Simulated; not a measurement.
# TiRh: response to strain, displacements and fields

The task, for TiRh: relax the cell, relax to small forces and stress, compute the phonons at Γ and, if it has a gap, its response to an electric field and compute the elastic constants.

Method: DFT LDA, scalar-relativistic, plane waves, PAW.

## (1) The structure to begin with

The structure is tetragonal, space group P4/mmm (No. 123). Conventional cell: a = 2.988 Å, b = 2.988 Å, c = 3.350 Å, α = 90.00°, β = 90.00°, γ = 90.00°. Ti (site symmetry 4/mmm) has 8 Rh at 2.70 Å and 4 Ti at 2.99 Å as nearest neighbours. Around Rh (site symmetry 4/mmm) lie 8 Ti at 2.70 Å and 4 Rh at 2.99 Å.

As a file:

```
CELL_PARAMETERS angstrom
2.98800 0.00000 0.00000
0.00000 2.98800 0.00000
0.00000 0.00000 3.35000
ATOMIC_POSITIONS crystal
Ti 0.50000 0.50000 0.50000
Rh 0.00000 0.00000 0.00000
```

The structure comes from the Crystallography Open Database.

## (2) A first look at the start

input.yaml

```yaml
crystal:
  lattice:
    - [2.988, 0.0, 0.0]
    - [0.0, 2.988, 0.0]
    - [0.0, 0.0, 3.35]
  atoms:
    - { symbol: Ti, position: [0.5, 0.5, 0.5] }
    - { symbol: Rh, position: [0.0, 0.0, 0.0] }
basis:
  ecutwfc: 420
kpoints:
  mp_grid: { grid: [6, 6, 6] }
hamiltonian:
  xc: lda
scf:
  occupations: { method: gaussian, width: 0.1 }
output:
  forces: true
  stress: true
  eigenvalues: true
```

Command:

```
dft run input.yaml --threads 1 --pin off --max-ram 2560MiB --backend cpu --events-out ev --progress --plain --runs-dir out
```

Standard output, shortened:

```text
Warning: RAYON_NUM_THREADS=1 ignored (pool sized by the plan → 1); use --threads N
[...]
Pseudopotentials: kind: paw
Pseudopotential: Ti, paw, valence charge 12, recommended cutoff 420 eV (normal), Ti.paw
Pseudopotential: Rh, paw, valence charge 17, recommended cutoff 420 eV (normal), Rh.paw
Functional definition: SPW92
[...]
Crystal: 2 atoms, lattice volume = 29.909 Å³
Basis set: ecut = 420 eV, 575 PW (Γ)
Bands: 19, of which v1, the nominal top of the filled ones, is band 15 counted from 1 (14 counted from 0)
Symmetry: 16 space group operations
Space group: P4/mmm (ITA 123), of the structure as read, at distance tolerance 3.1e-5 Å
k-points: 40 of 216
[...]
SCF converged after 6 iterations
Free energy (F): -8730.369371 eV
[...]
E sigma→0 (E₀):  -8730.360560 eV
Entropy (-TS):   -0.017620 eV (-8.810 meV/atom)
Fermi energy:    18.153694 eV
[...]
--- Forces (eV/Å), atoms counted from 1 ---
  atom   1  Ti    -0.00000000    -0.00000000     0.00000000
  atom   2  Rh    -0.00000000     0.00000000     0.00000000
[...]
--- Stress (GPa, compression-positive) ---
      -12.040778       0.000000       0.000000
        0.000000     -12.040778       0.000000
        0.000000       0.000000     -11.333598
  P = ⅓ Tr σ = -11.8051 GPa (-118.051 kbar)
--- Band table (eV; the first three rows and the last of 40) ---
  k-point 0: bands = ["-60.5710", "-38.7199", "-28.5183", "-28.4723", "-28.4723", "-15.2231", "-15.1200", "-15.1200", "10.7123", "12.9364", "13.0630", "15.6875", "15.6875", "16.3712", "18.4408", "19.3311", "20.6443", "20.7595", "20.7595"]
[...]
```

It took 1.2 s on 1 thread of AMD EPYC 7R13 (Zen 3), shared host; peak memory 0.42 GiB.

The probe gives pressure -11.8 GPa, largest force 0.00 eV/Å, gap on this mesh none (metal). With stress or forces this large, a rough relaxation on a coarse mesh goes ahead of the careful one.

## (3) Rough relaxation on the coarse mesh

input.yaml: that of step 2 with these lines changed.

```diff
@@ -20 +20,6 @@
   eigenvalues: true
+relax:
+  adjacent_minimum: "off"
+  f_tol: 0.05
+  max_steps: 80
+  cell: { stress_tol: 0.5 }
```

Command:

```
dft run input.yaml --threads 1 --pin off --max-ram 2560MiB --backend cpu --events-out ev --progress --plain --runs-dir out
```

Standard output:

```text
Warning: RAYON_NUM_THREADS=1 ignored (pool sized by the plan → 1); use --threads N
Engine: dft, x86_64-unknown-linux-gnu
[... 4 set-up lines as earlier in the session ...]
  exchange = slater_x
  correlation = pw_c
Crystal: 2 atoms, lattice volume = 29.909 Å³
Basis set: ecut = 420 eV, 575 PW (Γ)
Bands: 19, of which v1, the nominal top of the filled ones, is band 15 counted from 1 (14 counted from 0)
[... 2 set-up lines as earlier in the session ...]
k-points: 40 of 216
Non-local potential: Ti, projectors of the file, l = 0: 3, l = 1: 2, l = 2: 3, l = 3: 1
Non-local potential: Rh, projectors of the file, l = 0: 3, l = 1: 2, l = 2: 2, l = 3: 1
PAW form: soft (Blöchl's): semilocal exchange-correlation on the pseudo side does not see the compensation charge
PAW frozen core: Ti, regenerated for the run's functional, and the local potential with it (the file was generated under x = pbe(κ = 0.804, μ = 0.2195149727645171), c = pbe(β = 0.06672455060314922))
PAW frozen core: Rh, regenerated for the run's functional, and the local potential with it (the file was generated under x = pbe(κ = 0.804, μ = 0.2195149727645171), c = pbe(β = 0.06672455060314922))
PAW one-centre angular grid: Ti, 590 points (default); XC on 64 Gauss nodes
PAW one-centre angular grid: Rh, 590 points (default); XC on 64 Gauss nodes
Initial density: superposition of atomic densities (neutral atoms: chi_scale 0, normalization atom), corrected by the library's trained network
Initial wavefunctions: pseudopotential atomic-orbital guess
Functional: x = slater, c = lda
SCF iter   1: F=—  HF=-8730.379263 eV  |F-HF|=—  |Δ(HF+E_count)|=         —  Δρ=1.52e-2  dr2=9.22e-2  ethr=1.77e-3  ⟨swp⟩=4.3  Hψ=2943  notcnv=0
preconditioner: auto → none  [metal: Δε(μ)=0.024 eV  Ē_g=4.588 eV  σ=0.100 eV  W_gap=0.13  n_scr=6 (ndim 8)  ℏωp=24.5 eV  f_vac=0.000  D(μ)=3.60/eV (n_scr^D=48)  sad-step TF]
SCF iter   2: F=—  HF=-8730.374099 eV  |F-HF|=—  |Δ(HF+E_count)|=   5.16e-3  Δρ=9.82e-3  dr2=4.68e-2  ethr=3.18e-4  ⟨swp⟩=2.0  Hψ=1146  notcnv=0  defer=1
SCF iter   3: F=—  HF=-8730.369652 eV  |F-HF|=—  |Δ(HF+E_count)|=   4.45e-3  Δρ=2.51e-3  dr2=2.83e-3  ethr=1.61e-4  ⟨swp⟩=1.1  Hψ=760  notcnv=0  defer=1
SCF iter   4: F=—  HF=-8730.369371 eV  |F-HF|=—  |Δ(HF+E_count)|=   2.81e-4  Δρ=5.03e-4  dr2=3.31e-5  ethr=9.74e-6  ⟨swp⟩=2.1  Hψ=907  notcnv=0  defer=1
SCF iter   5: F=—  HF=-8730.369371 eV  |F-HF|=—  |Δ(HF+E_count)|=   4.08e-7  Δρ=1.33e-4  dr2=3.43e-6  ethr=1.14e-7  ⟨swp⟩=2.0  Hψ=1041  notcnv=0  defer=1
SCF iter   6: F=-8730.369371 eV  HF=-8730.369371 eV  |F-HF|=1.22e-8  |Δ(HF+E_count)|=   5.20e-7  Δρ=1.78e-5  dr2=3.05e-8  ethr=3.45e-10  ⟨swp⟩=3.4  Hψ=3264  notcnv=0
SCF 1 converged in 6 iterations: F = -8730.369371 eV  dr2 = 3.05e-8
relax step   1: F+E_penalty+E_count = -8730.36937065 eV  Δ(F+E_penalty+E_count) = +0.000e0 eV  max|allowed force component| = 1.420e-29 eV/Å  Δτ_max = 0.0000 Å  P = -11.805 GPa  Ω = 29.909 Å³  (6 SCF iters, dr2 threshold 1.00e-7 eV, accepted)
Crystal: 2 atoms, lattice volume = 26.611 Å³
Basis set: ecut = 420 eV, 511 PW (Γ)
Initial density: handed on by an earlier stage of this run
Initial wavefunctions: those handed on with the density
SCF iter   1: F=—  HF=-8730.477687 eV  |F-HF|=—  |Δ(HF+E_count)|=         —  Δρ=5.06e-2  dr2=1.10e0  ethr=3.10e-3  ⟨swp⟩=4.4  Hψ=2933  notcnv=0
preconditioner: auto → none  [metal: Δε(μ)=0.016 eV  Ē_g=5.117 eV  σ=0.100 eV  W_gap=0.09  n_scr=6 (ndim 8)  ℏωp=26.0 eV  f_vac=0.000  D(μ)=4.38/eV (n_scr^D=80)]
SCF iter   2: F=—  HF=-8730.401162 eV  |F-HF|=—  |Δ(HF+E_count)|=   7.65e-2  Δρ=2.13e-2  dr2=2.04e-1  ethr=3.10e-3  ⟨swp⟩=1.4  Hψ=1099  notcnv=0
SCF iter   3: F=—  HF=-8730.380545 eV  |F-HF|=—  |Δ(HF+E_count)|=   2.06e-2  Δρ=8.02e-3  dr2=2.68e-2  ethr=7.04e-4  ⟨swp⟩=2.0  Hψ=958  notcnv=0  defer=6
SCF iter   4: F=—  HF=-8730.377569 eV  |F-HF|=—  |Δ(HF+E_count)|=   2.98e-3  Δρ=1.56e-3  dr2=8.05e-4  ethr=9.26e-5  ⟨swp⟩=1.2  Hψ=773  notcnv=0  defer=6
SCF iter   5: F=—  HF=-8730.377497 eV  |F-HF|=—  |Δ(HF+E_count)|=   7.22e-5  Δρ=4.41e-4  dr2=7.45e-5  ethr=2.78e-6  ⟨swp⟩=1.9  Hψ=922  notcnv=0  defer=6
SCF iter   6: F=—  HF=-8730.377496 eV  |F-HF|=—  |Δ(HF+E_count)|=   8.30e-7  Δρ=1.07e-4  dr2=4.60e-6  ethr=2.57e-7  ⟨swp⟩=1.1  Hψ=765  notcnv=0  defer=6
SCF iter   7: F=-8730.377496 eV  HF=-8730.377496 eV  |F-HF|=1.03e-7  |Δ(HF+E_count)|=   4.51e-7  Δρ=1.79e-5  dr2=1.14e-7  ethr=6.90e-10  ⟨swp⟩=3.6  Hψ=2831  notcnv=0
SCF 2 converged in 7 iterations: F = -8730.377496 eV  dr2 = 1.14e-7
relax step   2: F+E_penalty+E_count = -8730.37749571 eV  Δ(F+E_penalty+E_count) = -8.125e-3 eV  max|allowed force component| = 3.155e-30 eV/Å  Δτ_max = 0.0000 Å  P = +14.230 GPa  Ω = 26.611 Å³  energy of the carried Pulay correction = +1.535e-3 eV  (7 SCF iters, dr2 threshold 2.00e-7 eV, accepted)
Crystal: 2 atoms, lattice volume = 28.277 Å³
Basis set: ecut = 420 eV, 543 PW (Γ)
iter 1 solved again at ethr=9.64e-4 eV; its pass at ethr=3.10e-3 eV (dr2=2.80e-1 eV) is discarded
SCF iter   1: F=—  HF=-8730.472177 eV  |F-HF|=—  |Δ(HF+E_count)|=         —  Δρ=2.43e-2  dr2=2.80e-1  ethr=9.64e-4  ⟨swp⟩=1.0  Hψ=3939  notcnv=0
preconditioner: auto → none  [metal: Δε(μ)=0.090 eV  Ē_g=5.073 eV  σ=0.100 eV  W_gap=0.41  n_scr=6 (ndim 8)  ℏωp=25.2 eV  f_vac=0.000  D(μ)=3.01/eV (n_scr^D=40)]
SCF iter   2: F=—  HF=-8730.447230 eV  |F-HF|=—  |Δ(HF+E_count)|=   2.49e-2  Δρ=8.66e-3  dr2=3.57e-2  ethr=9.64e-4  ⟨swp⟩=1.9  Hψ=852  notcnv=0
SCF iter   3: F=—  HF=-8730.443070 eV  |F-HF|=—  |Δ(HF+E_count)|=   4.16e-3  Δρ=2.50e-3  dr2=2.89e-3  ethr=1.23e-4  ⟨swp⟩=2.0  Hψ=984  notcnv=0
SCF iter   4: F=—  HF=-8730.442782 eV  |F-HF|=—  |Δ(HF+E_count)|=   2.88e-4  Δρ=4.45e-4  dr2=1.44e-5  ethr=9.95e-6  ⟨swp⟩=1.5  Hψ=824  notcnv=0
SCF iter   5: F=—  HF=-8730.442779 eV  |F-HF|=—  |Δ(HF+E_count)|=   2.40e-6  Δρ=1.17e-4  dr2=2.59e-6  ethr=4.96e-8  ⟨swp⟩=2.9  Hψ=1429  notcnv=0
SCF iter   6: F=-8730.442779 eV  HF=-8730.442779 eV  |F-HF|=2.84e-8  |Δ(HF+E_count)|=   4.35e-7  Δρ=1.45e-5  dr2=4.67e-8  ethr=6.90e-10  ⟨swp⟩=3.0  Hψ=2970  notcnv=0
the search or the solves at the SCF's close seem to have found levels that the self-consistency loop had missed (the run counts 1). By its estimate they hold under 1e-12 electrons; where the run keeps them, the occupations were computed again with them
SCF 3 converged in 6 iterations: F = -8730.442779 eV  dr2 = 4.67e-8
relax step   3: F+E_penalty+E_count = -8730.44277901 eV  Δ(F+E_penalty+E_count) = -6.528e-2 eV  max|allowed force component| = 8.086e-30 eV/Å  Δτ_max = 0.0000 Å  P = -1.036 GPa  Ω = 28.277 Å³  energy of the carried Pulay correction = +7.397e-4 eV  (6 SCF iters, dr2 threshold 2.00e-7 eV, accepted)
Crystal: 2 atoms, lattice volume = 28.159 Å³
Basis set: ecut = 420 eV, 559 PW (Γ)
iter 1 solved again at ethr=1.07e-5 eV; its pass at ethr=3.10e-3 eV (dr2=3.10e-3 eV) is discarded
SCF iter   1: F=—  HF=-8730.448802 eV  |F-HF|=—  |Δ(HF+E_count)|=         —  Δρ=2.81e-3  dr2=2.25e-3  ethr=1.07e-5  ⟨swp⟩=2.0  Hψ=3999  notcnv=0
preconditioner: auto → none  [metal: Δε(μ)=0.036 eV  Ē_g=4.968 eV  σ=0.100 eV  W_gap=0.20  n_scr=6 (ndim 8)  ℏωp=25.2 eV  f_vac=0.000  D(μ)=2.88/eV (n_scr^D=28)]
SCF iter   2: F=—  HF=-8730.448500 eV  |F-HF|=—  |Δ(HF+E_count)|=   3.01e-4  Δρ=1.16e-3  dr2=2.89e-4  ethr=7.75e-6  ⟨swp⟩=1.1  Hψ=762  notcnv=0
SCF iter   3: F=—  HF=-8730.448464 eV  |F-HF|=—  |Δ(HF+E_count)|=   3.64e-5  Δρ=3.31e-4  dr2=3.17e-5  ethr=9.97e-7  ⟨swp⟩=1.7  Hψ=813  notcnv=0
SCF iter   4: F=—  HF=-8730.448464 eV  |F-HF|=—  |Δ(HF+E_count)|=   3.22e-7  Δρ=5.10e-5  dr2=3.33e-7  ethr=1.09e-7  ⟨swp⟩=2.2  Hψ=1022  notcnv=0
iter 5 did not close the SCF: its close was put off for the readings that it lacked (scf_convergence_deferred on its scf_iter line)
SCF iter   5: F=-8730.448464 eV  HF=-8730.448464 eV  |F-HF|=1.71e-8  |Δ(HF+E_count)|=   1.00e-7  Δρ=1.67e-5  dr2=3.66e-8  ethr=1.15e-9  ⟨swp⟩=2.1  Hψ=1295  notcnv=0
SCF iter   6: F=-8730.448464 eV  HF=-8730.448464 eV  |F-HF|=2.98e-10  |Δ(HF+E_count)|=   3.12e-9  Δρ=2.06e-6  dr2=5.38e-10  ethr=1.26e-10  ⟨swp⟩=2.0  Hψ=2270  notcnv=0
SCF 4 converged in 6 iterations: F = -8730.448464 eV  dr2 = 5.38e-10
relax step   4: F+E_penalty+E_count = -8730.44846408 eV  Δ(F+E_penalty+E_count) = -5.685e-3 eV  max|allowed force component| = 2.367e-30 eV/Å  Δτ_max = 0.0000 Å  P = -0.182 GPa  Ω = 28.159 Å³  energy of the carried Pulay correction = +7.973e-4 eV  (6 SCF iters, dr2 threshold 2.00e-7 eV, accepted)
Initial wavefunctions: pseudopotential atomic-orbital guess (no wavefunctions were taken with the density)
iter 1 solved again at ethr=9.26e-9 eV; its pass at ethr=3.10e-3 eV (dr2=2.69e-6 eV) is discarded
SCF iter   1: F=—  HF=-8730.447854 eV  |F-HF|=—  |Δ(HF+E_count)|=         —  Δρ=1.16e-4  dr2=3.11e-7  ethr=9.26e-9  ⟨swp⟩=3.0  Hψ=5392  notcnv=0
preconditioner: auto → none  [metal: Δε(μ)=0.034 eV  Ē_g=4.976 eV  σ=0.100 eV  W_gap=0.19  n_scr=6 (ndim 8)  ℏωp=25.2 eV  f_vac=0.000  D(μ)=2.84/eV (n_scr^D=28)]
SCF iter   2: F=—  HF=-8730.447854 eV  |F-HF|=—  |Δ(HF+E_count)|=   2.01e-7  Δρ=5.76e-5  dr2=8.31e-8  ethr=1.07e-9  ⟨swp⟩=1.0  Hψ=760  notcnv=0
iter 3 did not close the SCF: its close was put off for the readings that it lacked (scf_convergence_deferred on its scf_iter line)
SCF iter   3: F=-8730.447854 eV  HF=-8730.447854 eV  |F-HF|=5.51e-10  |Δ(HF+E_count)|=   7.65e-8  Δρ=2.39e-6  dr2=8.07e-10  ethr=2.86e-10  ⟨swp⟩=1.0  Hψ=760  notcnv=0
iter 4 did not close the SCF: its close was put off for the readings that it lacked (scf_convergence_deferred on its scf_iter line)
SCF iter   4: F=-8730.447854 eV  HF=-8730.447854 eV  |F-HF|=1.27e-11  |Δ(HF+E_count)|=  1.78e-10  Δρ=4.90e-7  dr2=2.49e-11  ethr=2.78e-12  ⟨swp⟩=2.0  Hψ=1334  notcnv=0
iter 5 did not close the SCF: its close was put off for the readings that it lacked (scf_convergence_deferred on its scf_iter line)
SCF iter   5: F=-8730.447854 eV  HF=-8730.447854 eV  |F-HF|=0.00e0  |Δ(HF+E_count)|=  9.09e-12  Δρ=1.37e-7  dr2=9.69e-13  ethr=1.00e-12  ⟨swp⟩=1.0  Hψ=760  notcnv=0
iter 6 did not close the SCF: its close was put off for the readings that it lacked (scf_convergence_deferred on its scf_iter line)
SCF iter   6: F=-8730.447854 eV  HF=-8730.447854 eV  |F-HF|=1.82e-12  |Δ(HF+E_count)|=    0.00e0  Δρ=2.49e-8  dr2=8.97e-14  ethr=1.00e-12  ⟨swp⟩=1.0  Hψ=760  notcnv=0
SCF iter   7: F=-8730.447854 eV  HF=-8730.447854 eV  |F-HF|=0.00e0  |Δ(HF+E_count)|=    0.00e0  Δρ=5.14e-9  dr2=4.01e-15  ethr=1.00e-12  ⟨swp⟩=1.0  Hψ=1680  notcnv=0
SCF 5 converged in 7 iterations: F = -8730.447854 eV  dr2 = 4.01e-15
relax step   5: F+E_penalty+E_count = -8730.44785380 eV  Δ(F+E_penalty+E_count) = +6.103e-4 eV  max|allowed force component| = 4.023e-29 eV/Å  Δτ_max = 0.0000 Å  P = -0.197 GPa  Ω = 28.159 Å³  stress off target by 3.40e-1 GPa  SCF on the basis re-selected at this cell (its energy is not comparable with the rows above)  (7 SCF iters)
basis re-selected at this cell: Δ(F+E_penalty+E_count) = +6.103e-4 eV, ΔP = -0.014 GPa vs the last step (what re-selecting the basis moved, of the pressure what is left beyond the Pulay correction that the steps carried, after the strain that the cell walked since its last selection, with what the two solves' SCF thresholds leave and, on support functions, any second-order correction that the steps lacked; it is no measure of the basis error at this ecutwfc). This SCF's stress stands 3.40e-1 GPa from its target on what of the cell is left free (relax.cell.stress_tol is 5.00e-1 GPa) and its largest allowed force component is 4.02e-29 eV/Å (relax.f_tol is 5.00e-2 eV/Å): within both
SCF converged after 7 iterations
Free energy (F): -8730.447854 eV
Harris-Foulkes:  -8730.447854 eV  (|F-HF|=0.00e0)
Internal energy: -8730.433644 eV  (E = F + TS)
E sigma→0 (E₀):  -8730.440749 eV
Entropy (-TS):   -0.014210 eV (-7.105 meV/atom)
Fermi energy:    19.428374 eV
--- Per-component energies (eV) ---
  E_band       = -229.189824
  E_kinetic    = 849.766575
  E_local      = -2379.002778  (includes V_loc(G=0)·N_el)
  E_nonlocal   = 371.239831
  E_hartree    = 888.481170
  E_xc         = -319.407464
  E_vxc        = -402.591659  (∫ρ·V_xc dr)
  E_paw        = -4462.699334  (= ΣΔE_a)
  E_vpaw       = -445.564970  (= ΣTr[D̂ρ^β])
  E_aug_tail   = 0.000835  (compensation charges beyond the density's cutoff)
  E_ewald      = -3679.760911
  E_core_change = 0.948433  (= ΣΔE_core)
  E_smearing   = -0.014210  (= −TS)
  E_closure    = 0.000000  (closes the sum)
  Σ components = -8730.447854   (vs F -8730.447854, Δ=0.00e0)
--- Forces (eV/Å), atoms counted from 1 ---
  atom   1  Ti     0.00000000    -0.00000000     0.00000000
  atom   2  Rh    -0.00000000     0.00000000     0.00000000
  max |Σ_I F_I| component: 7.10e-29 eV/Å
--- Stress (GPa, compression-positive) ---
       -0.339502       0.000000       0.000000
        0.000000      -0.339502       0.000000
        0.000000       0.000000       0.089384
  P = ⅓ Tr σ = -0.1965 GPa (-1.965 kbar)
--- Band table (eV; the first three rows and the last of 40) ---
  k-point 0: bands = ["-59.3438", "-37.2361", "-27.3070", "-27.2254", "-27.2254", "-13.7550", "-13.5973", "-13.5973", "11.8224", "13.8482", "14.0331", "16.8777", "16.8777", "17.8492", "19.5936", "20.8501", "22.2513", "22.4069", "22.4069"]
  k-point 1: bands = ["-59.3433", "-37.2361", "-27.3111", "-27.2242", "-27.2242", "-13.7858", "-13.5990", "-13.5990", "12.2748", "14.1257", "14.2081", "16.9443", "16.9443", "17.9327", "19.2373", "20.6785", "21.8517", "21.8517", "22.1112"]
  k-point 2: bands = ["-59.3424", "-37.2361", "-27.3193", "-27.2220", "-27.2220", "-13.8470", "-13.6024", "-13.6024", "13.3948", "14.6356", "14.8203", "17.1129", "17.1129", "18.1163", "18.4682", "19.8094", "20.9010", "20.9010", "21.8161"]
  k-point 39: bands = ["-59.3112", "-37.1356", "-27.3961", "-27.3961", "-27.2967", "-13.9602", "-13.9602", "-13.7846", "14.8618", "15.4692", "15.4692", "17.1705", "17.8854", "17.8854", "18.3169", "19.2642", "21.7769", "22.6953", "28.6129"]
--- Relaxed structure (4 steps of the walk, 4 accepted, 1 SCFs on fresh bases) ---
  F+E_penalty+E_count = -8730.44785380 eV   max|allowed force component| = 4.023e-29 eV/Å   (the final SCF, on the basis selected at the relaxed cell)
  cell:  # Å, volume = 28.1593 Å³
    - [2.887112172479727, -5.561692869748337e-34, 0.0]
    - [-5.561692869748337e-34, 2.887112172479727, 0.0]
    - [0.0, 0.0, 3.378275995605382]
  atoms:
    - { symbol: Ti, position: [0.49999999999999994, 0.49999999999999994, 0.4999999999999999] }
    - { symbol: Rh, position: [-7.351953958556529e-35, -8.056935844993455e-36, 0.0] }
```

Wall time 5.8 s (1 thread of AMD EPYC 7R13 (Zen 3), shared host); peak memory 0.44 GiB.

Relaxation path:

| step | energy from step 1 (eV/cell) | largest force component (eV/Å) | pressure (GPa) | volume (Å³) |
| --- | --- | --- | --- | --- |
| 1 | 0.0000 | 0.0000 | -11.81 | 29.91 |
| 2 | -0.0081 | 0.0000 | 14.23 | 26.61 |
| 3 | -0.0734 | 0.0000 | -1.04 | 28.28 |
| 4 | -0.0791 | 0.0000 | -0.18 | 28.16 |
| 5 | -0.0785 | 0.0000 | -0.20 | 28.16 |

Step 1 is the start. Step 5 repeats the geometry before it on a plane-wave basis chosen anew for that cell, so its energy need not be comparable with the rows above.

|  | before | after | change |
| --- | --- | --- | --- |
| a (Å) | 2.988 | 2.887 | -3.4 % |
| b (Å) | 2.988 | 2.887 | -3.4 % |
| c (Å) | 3.350 | 3.378 | +0.8 % |
| volume (Å³/atom) | 14.95 | 14.08 | -5.9 % |
| shortest distance (Å) | 2.696 | 2.650 | -1.7 % |
| space group (0.01 Å) | P4/mmm | P4/mmm | same |

Forces and stress were held to the start's 16 operations: a distortion of lower symmetry was not tested.

(Part 1 of 3 ends here.)
